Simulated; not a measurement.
# Mn2Ge (F-43m): a series of runs

Aim: see how the results for Mn2Ge move with the level of theory and the settings. Levels: PBE, LDA. Tasks: phonons, single point, equation of state.

Program: an electronic-structure code. These are calculated values, not measurements. Logs are shortened: lines on timing, memory, paths and dates and some standing lists are left out, and cuts for length are marked.

### 1 Starting point

The structure is cubic, space group F-43m (No. 216). The conventional cell has a = 5.462 Å, b = 5.462 Å, c = 5.462 Å, α = 90.00°, β = 90.00°, γ = 90.00°. Ge (site symmetry -43m) is surrounded by 4 Mn at 2.37 Å. Mn (site symmetry -43m) is surrounded by 4 Mn at 2.37 Å. Around Mn (site symmetry -43m) lie 4 Ge at 2.37 Å and 4 Mn at 2.37 Å.

The cell comes from a database or a generator and needn't be the stable form of this composition.

### 2 Phonons, PBE, collinear spin, ferromagnetic start

File input.yaml:

```yaml
crystal:
  lattice:
    - [0.0, 2.730959, 2.730959]
    - [2.730959, 0.0, 2.730959]
    - [2.730959, 2.730959, 0.0]
  atoms:
    - { symbol: Ge, position: [0.75, 0.75, 0.75] }
    - { symbol: Mn, position: [0.25, 0.25, 0.25], spin: 4.0 }
    - { symbol: Mn, position: [0.0, 0.0, 0.0], spin: 4.0 }
hamiltonian:
  xc: pbe
  pseudopotentials: { kind: paw }
magnetization:
  spin_polarized: true
kpoints:
  mp_grid: { grid: [8, 8, 8] }
scf:
  occupations: { method: fermi_dirac, width: 0.05 }
phonons:
  method: dfpt
```

Potentials or basis: built-in PAW.

On the command line:

```
$ dft run input.yaml --threads 2 --pin off --max-ram 5632MiB --backend cpu --events-out ev --progress --plain --runs-dir out
```

What it wrote:

```text
Warning: RAYON_NUM_THREADS=2 ignored (pool sized by the plan → 2); use --threads N
zone centre: on kpoints.mp_grid the ground state, and the responses unless they are solved on pairs of k-points, stand on 59 of the mesh's 512 k-points, reduced under 8 symmetry operations, with k and −k counted as one. Each operation leaves every solved displacement unchanged or reverses it
Engine: dft, x86_64-unknown-linux-gnu
Pseudopotentials: kind: paw
Pseudopotential: Ge, paw, valence charge 14, recommended cutoff 420 eV (normal), Ge.paw
Pseudopotential: Mn, paw, valence charge 15, recommended cutoff 420 eV (normal), Mn.paw
Functional definition: PBE
  parameter kappa = 0.804
  parameter beta = 0.06672455060314922
  exchange = pbe_x(kappa = kappa, mu = beta*pi^2/3)
  correlation = pbe_c(beta = beta)
Crystal: 3 atoms, lattice volume = 40.736 Å³
Basis set: ecut = 420 eV, 821 PW (Γ), exchange–correlation on 54×54×54 points (8 copies of the dense FFT grid, shifted against one another)
Bands: 32, of which v1, the nominal top of the filled ones, is band 22 counted from 1 (21 counted from 0)
Symmetry: 24 space group operations
Space group: F-43m (ITA 216), of the structure as read, at distance tolerance 3.4e-5 Å
Magnetic group: BNS 216.74 (UNI 1576), of the structure as read, at distance tolerance 3.4e-5 Å
k-points: 29 of 512 (time reversal used)
Non-local potential: Ge, projectors of the file, l = 0: 2, l = 1: 2, l = 2: 3, l = 3: 1
Non-local potential: Mn, projectors of the file, l = 0: 3, l = 1: 2, l = 2: 3, l = 3: 1
PAW form: soft (Blöchl's): semilocal exchange-correlation on the pseudo side does not see the compensation charge
PAW one-centre angular grid: Ge, 590 points (default); XC on 64 Gauss nodes
PAW one-centre angular grid: Mn, 590 points (default); XC on 64 Gauss nodes
Initial density: superposition of atomic densities (chi_scale 0.1, normalization cell)
Starting moments: Σ|m| = 8 μB on 2 of 3 sites
Initial wavefunctions: pseudopotential atomic-orbital guess
Functional: x = pbe(κ = 0.804, μ = 0.2195149727645171), c = pbe(β = 0.06672455060314922)
SCF 1 converged in 17 iterations: F = -12092.405355 eV  dr2 = 6.80e-9
Bands: 29, of which v1, the nominal top of the filled ones, is band 22 counted from 1 (21 counted from 0)
k-points: 59 of 512 (irreducible under 8 space group operations, time reversal used)
Initial density: read from a saved state, or passed on in memory by an earlier SCF of this step, an earlier step, the calling program or the single point that the run made first
Stability of the state it starts from, as read at its close in the collinear treatment: not read negative (Ritz values of 1 − χ₀K, real part plus size of imaginary part, from 0.56 to 0.58, by its mixing steps under the symmetry group of the SCF that read it); its run was given moments
Starting moments: Σ|m| = 3.3 μB on 3 of 3 sites; this step starts from the density that it was given
iter 1 solved again at ethr=3.99e-8 eV; its pass at ethr=3.10e-3 eV (dr2=1.76e-5 eV) is discarded
SCF iter   1: F=—  HF=-12092.405357 eV  |F-HF|=—  |Δ(HF+E_count)|=         —  Δρ=2.13e-6 (↑1.71e-6 ↓2.13e-6)  dr2=6.62e-9  dr2_m=3.34e-11  M=-0.000 μB ∫|m|=3.685 μB  β_m=0.30  ethr=3.99e-8  ⟨swp⟩=3.1  Hψ=21799  notcnv=0
preconditioner: auto → Kerker (q_TF=auto, 2.764 Å⁻¹)  [metal: Δε(μ)=0.025 eV  Ē_g=13.861 eV  σ=0.050 eV  W_gap=0.13  n_scr=14 (ndim 8)  ℏωp=30.8 eV  f_vac=0.012  D(μ)=0.84/eV (n_scr^D=0)]
spin=Collinear: Kerker preconditioning applied to the charge; magnetization (m = ρ↑ − ρ↓) channel mixes plain (no charge-response kernel on spin).
SCF iter   2: F=—  HF=-12092.405355 eV  |F-HF|=—  |Δ(HF+E_count)|=   2.05e-6  Δρ=3.80e-6 (↑3.51e-6 ↓3.80e-6)  dr2=2.21e-8  dr2_m=4.41e-11  M=-0.000 μB ∫|m|=3.685 μB  β_m=0.30  ethr=1.51e-11  ⟨swp⟩=2.5  Hψ=6257  notcnv=0
SCF iter   3: F=—  HF=-12092.405355 eV  |F-HF|=—  |Δ(HF+E_count)|=  9.60e-10  Δρ=4.81e-7 (↑4.81e-7 ↓3.20e-7)  dr2=1.26e-10  dr2_m=1.58e-11  M=-0.000 μB ∫|m|=3.685 μB  β_m=0.46  ethr=1.51e-11  ⟨swp⟩=1.0  Hψ=3425  notcnv=0
SCF iter   4: F=—  HF=-12092.405355 eV  |F-HF|=—  |Δ(HF+E_count)|=  9.82e-11  Δρ=3.53e-7 (↑3.53e-7 ↓2.25e-7)  dr2=7.73e-11  dr2_m=1.12e-11  M=-0.000 μB ∫|m|=3.685 μB  β_m=0.57  ethr=1.00e-12  ⟨swp⟩=1.0  Hψ=3425  notcnv=0
SCF iter   5: F=—  HF=-12092.405355 eV  |F-HF|=—  |Δ(HF+E_count)|=  5.09e-11  Δρ=4.11e-7 (↑1.38e-7 ↓4.11e-7)  dr2=6.83e-11  dr2_m=1.31e-11  M=-0.000 μB ∫|m|=3.685 μB  β_m=0.62  ethr=1.00e-12  ⟨swp⟩=1.7  Hψ=3635  notcnv=0
SCF iter   6: F=—  HF=-12092.405355 eV  |F-HF|=—  |Δ(HF+E_count)|=  3.64e-12  Δρ=2.52e-7 (↑4.70e-8 ↓2.52e-7)  dr2=2.41e-11  dr2_m=6.05e-12  M=-0.000 μB ∫|m|=3.685 μB  β_m=0.81  ethr=1.00e-12  ⟨swp⟩=1.0  Hψ=3422  notcnv=0
SCF iter   7: F=-12092.405355 eV  HF=-12092.405355 eV  |F-HF|=3.64e-12  |Δ(HF+E_count)|=    0.00e0  Δρ=9.75e-8 (↑3.80e-8 ↓9.75e-8)  dr2=3.97e-12  dr2_m=1.32e-12  M=-0.000 μB ∫|m|=3.685 μB  ethr=1.00e-12  ⟨swp⟩=5.0  Hψ=12676  notcnv=0
SCF 2 converged in 7 iterations: F = -12092.405355 eV  dr2 = 3.97e-12
DFPT response loops at Γ: preconditioner auto → Kerker (q_TF=auto, 2.764 Å⁻¹) (partly filled bands, converged f_vac=0.012); β = 1.00, the filter's whole step (`scf.mixing.beta` (0.30) is not read by the response loops under this deck's `scf.mixing.preconditioner`; to damp them name `kerker` or `kerker_dos`, under which they read `scf.mixing.beta`, and type it under 1.00, their step now; both keys bind the ground state too); Broyden in place of MSR1
SCF converged after 7 iterations
Magnetization: -0.0003 μB (21.9998 up, 22.0002 down)
Absolute magnetization: 3.6865 μB (∫|ρ↑−ρ↓|, with the PAW one-centre terms)
Spin contamination: 1.1774 ħ² per cell (⟨S²⟩ above its minimum at these occupations)
Per-site moments (μB) at R_I (Å): [(0.028655901386896367, 0.9755954466611705), (-1.6835145589025744, 0.9755954466611705), (1.5907822116111876, 0.9755954466611705)]
Free energy (F): -12092.405355 eV
Harris-Foulkes:  -12092.405355 eV  (|F-HF|=3.64e-12)
Internal energy: -12092.398325 eV  (E = F + TS)
E sigma→0 (E₀):  -12092.401840 eV
Entropy (-TS):   -0.007031 eV (-2.344 meV/atom)
Fermi energy:    15.530334 eV
--- Per-component energies (eV) ---
  E_band       = -501.383326
  E_kinetic    = 730.600322
  E_local      = -5877.662904  (includes V_loc(G=0)·N_el)
  E_nonlocal   = 899.565141
  E_hartree    = 2507.989816
  E_xc         = -306.893581
  E_vxc        = -361.091855  (∫ρ·V_xc dr)
  E_paw        = -4618.772133  (= ΣΔE_a)
  E_vpaw       = -908.773975  (= ΣTr[D̂ρ^β])
  E_aug_tail   = 0.000364  (compensation charges beyond the density's cutoff)
  E_ewald      = -5427.225349
  E_smearing   = -0.007031  (= −TS)
  E_closure    = -0.000000  (closes the sum)
  Σ components = -12092.405355   (vs F -12092.405355, Δ=0.00e0)
--- Band table (eV; the first three rows and the last of 118) ---
  k-point 0 ↑: bands = ["-64.2983", "-62.6137", "-33.0953", "-33.0953", "-33.0953", "-31.3971", "-31.3971", "-31.3971", "-8.4032", "-8.4032", "-8.4032", "-8.3894", "-8.3894", "4.3160", "12.4162", "12.4162", "12.4162", "13.0253", "13.0253", "14.9659", "14.9659", "14.9659", "16.8215", "16.8215", "20.2898", "20.2898", "20.2898", "20.9114", "24.3695"]
  k-point 1 ↑: bands = ["-64.2978", "-62.6142", "-33.0964", "-33.0964", "-33.0957", "-31.3980", "-31.3961", "-31.3961", "-8.4036", "-8.4027", "-8.4027", "-8.3885", "-8.3885", "4.5317", "12.2371", "12.2936", "12.2936", "13.1993", "13.1993", "14.6101", "14.9330", "14.9330", "16.8035", "16.8035", "19.1492", "20.2895", "20.2895", "21.8412", "23.9546"]
  k-point 2 ↑: bands = ["-64.2965", "-62.6155", "-33.0991", "-33.0991", "-33.0965", "-31.3999", "-31.3936", "-31.3936", "-8.4045", "-8.4016", "-8.4016", "-8.3865", "-8.3865", "5.1388", "11.5857", "12.1321", "12.1321", "13.4333", "13.4333", "13.9635", "14.9422", "14.9422", "16.7474", "16.7474", "18.0658", "20.2647", "20.2647", "21.3379", "23.5780"]
  k-point 58 ↓: bands = ["-64.5192", "-62.5463", "-33.3037", "-33.3026", "-33.2767", "-31.3700", "-31.3431", "-31.3408", "-8.3932", "-8.3922", "-8.3901", "-8.3826", "-8.3811", "7.0160", "11.2593", "11.6626", "12.2267", "13.5149", "13.7223", "14.0455", "14.0843", "14.8744", "15.7828", "15.8778", "16.6264", "16.7513", "17.4298", "23.6383", "23.8958"]
--- Phonons (Γ-DFPT): 3 representative perturbations + reference, on 59 of 512 k-points (Σ response iterations 9) ---
  k mesh reduced under 8 symmetry operations, with k and −k counted as one. Each operation leaves every solved displacement unchanged or reverses it
  ASR residual: 3.518e-4 → 0.000e0 eV/Å²; symmetrization residual: 1.297e-5 eV/Å²
  ASR residual per site (eV/Å²): 3.11e-5 3.52e-4 2.73e-4
  Γ frequencies (cm⁻¹): 0.00 0.00 0.00 203.62 203.62 203.62 314.85 314.85 314.85
  non-analytic LO–TO correction: not included (Born effective charges unavailable; polar crystals: no LO–TO splitting at Γ)
```

second_order_force_constants.tsv:

```text
# format = dft-second-order-force-constants/2
# a1_ang = 0e0 2.730959e0 2.730959e0
# a2_ang = 2.730959e0 0e0 2.730959e0
[... 52 lines left out ...]
2	0	0	0	0	0	-9.374397261148602e0	4.107280997843428e-30	-6.464276862227734e-30	2.7295135140720077e-30	-9.374397261148602e0	1.1405613921320461e-29	-1.0101802147413511e-29	1.147135233008888e-29	-9.374397261148602e0
2	1	0	0	0	1	-4.189075154376127e0	-9.066422209310936e-31	-8.98424919835041e-31	4.711252628403266e-31	-4.189075154376127e0	1.1504221534473092e-31	2.739100365350735e-30	4.930380657631315e-32	-4.189075154376127e0
2	2	0	0	0	2	1.3563472415524728e1	-3.200638776912334e-30	7.362701782062776e-30	-3.200638776912334e-30	1.3563472415524728e1	-1.1520656136665193e-29	7.362701782062776e-30	-1.1520656136665193e-29	1.3563472415524728e1
```

It took 1.7 min on 2 threads of Intel Xeon at 2.50GHz (Skylake/Cascade Lake), shared host; peak memory 0.74 GiB.

What came out:

```
Free energy                   : -12092.4054 eV
Band gap on the k mesh        : none (metal or under the smearing width)
Net moment                    : 0.00 μB per cell
Absolute moment               : 3.69 μB per cell
Site moments                  : Ge +0.03; Mn -1.68, +1.59 μB
Highest phonon frequency at Γ : 315 cm⁻¹
```

Phonon frequencies in cm⁻¹ (negative: imaginary):
| q point | frequencies |
| --- | --- |
| (0.000, 0.000, 0.000) | 0 0 0 204 204 204 315 315 315 |

(Continued in part 2 of 2.)
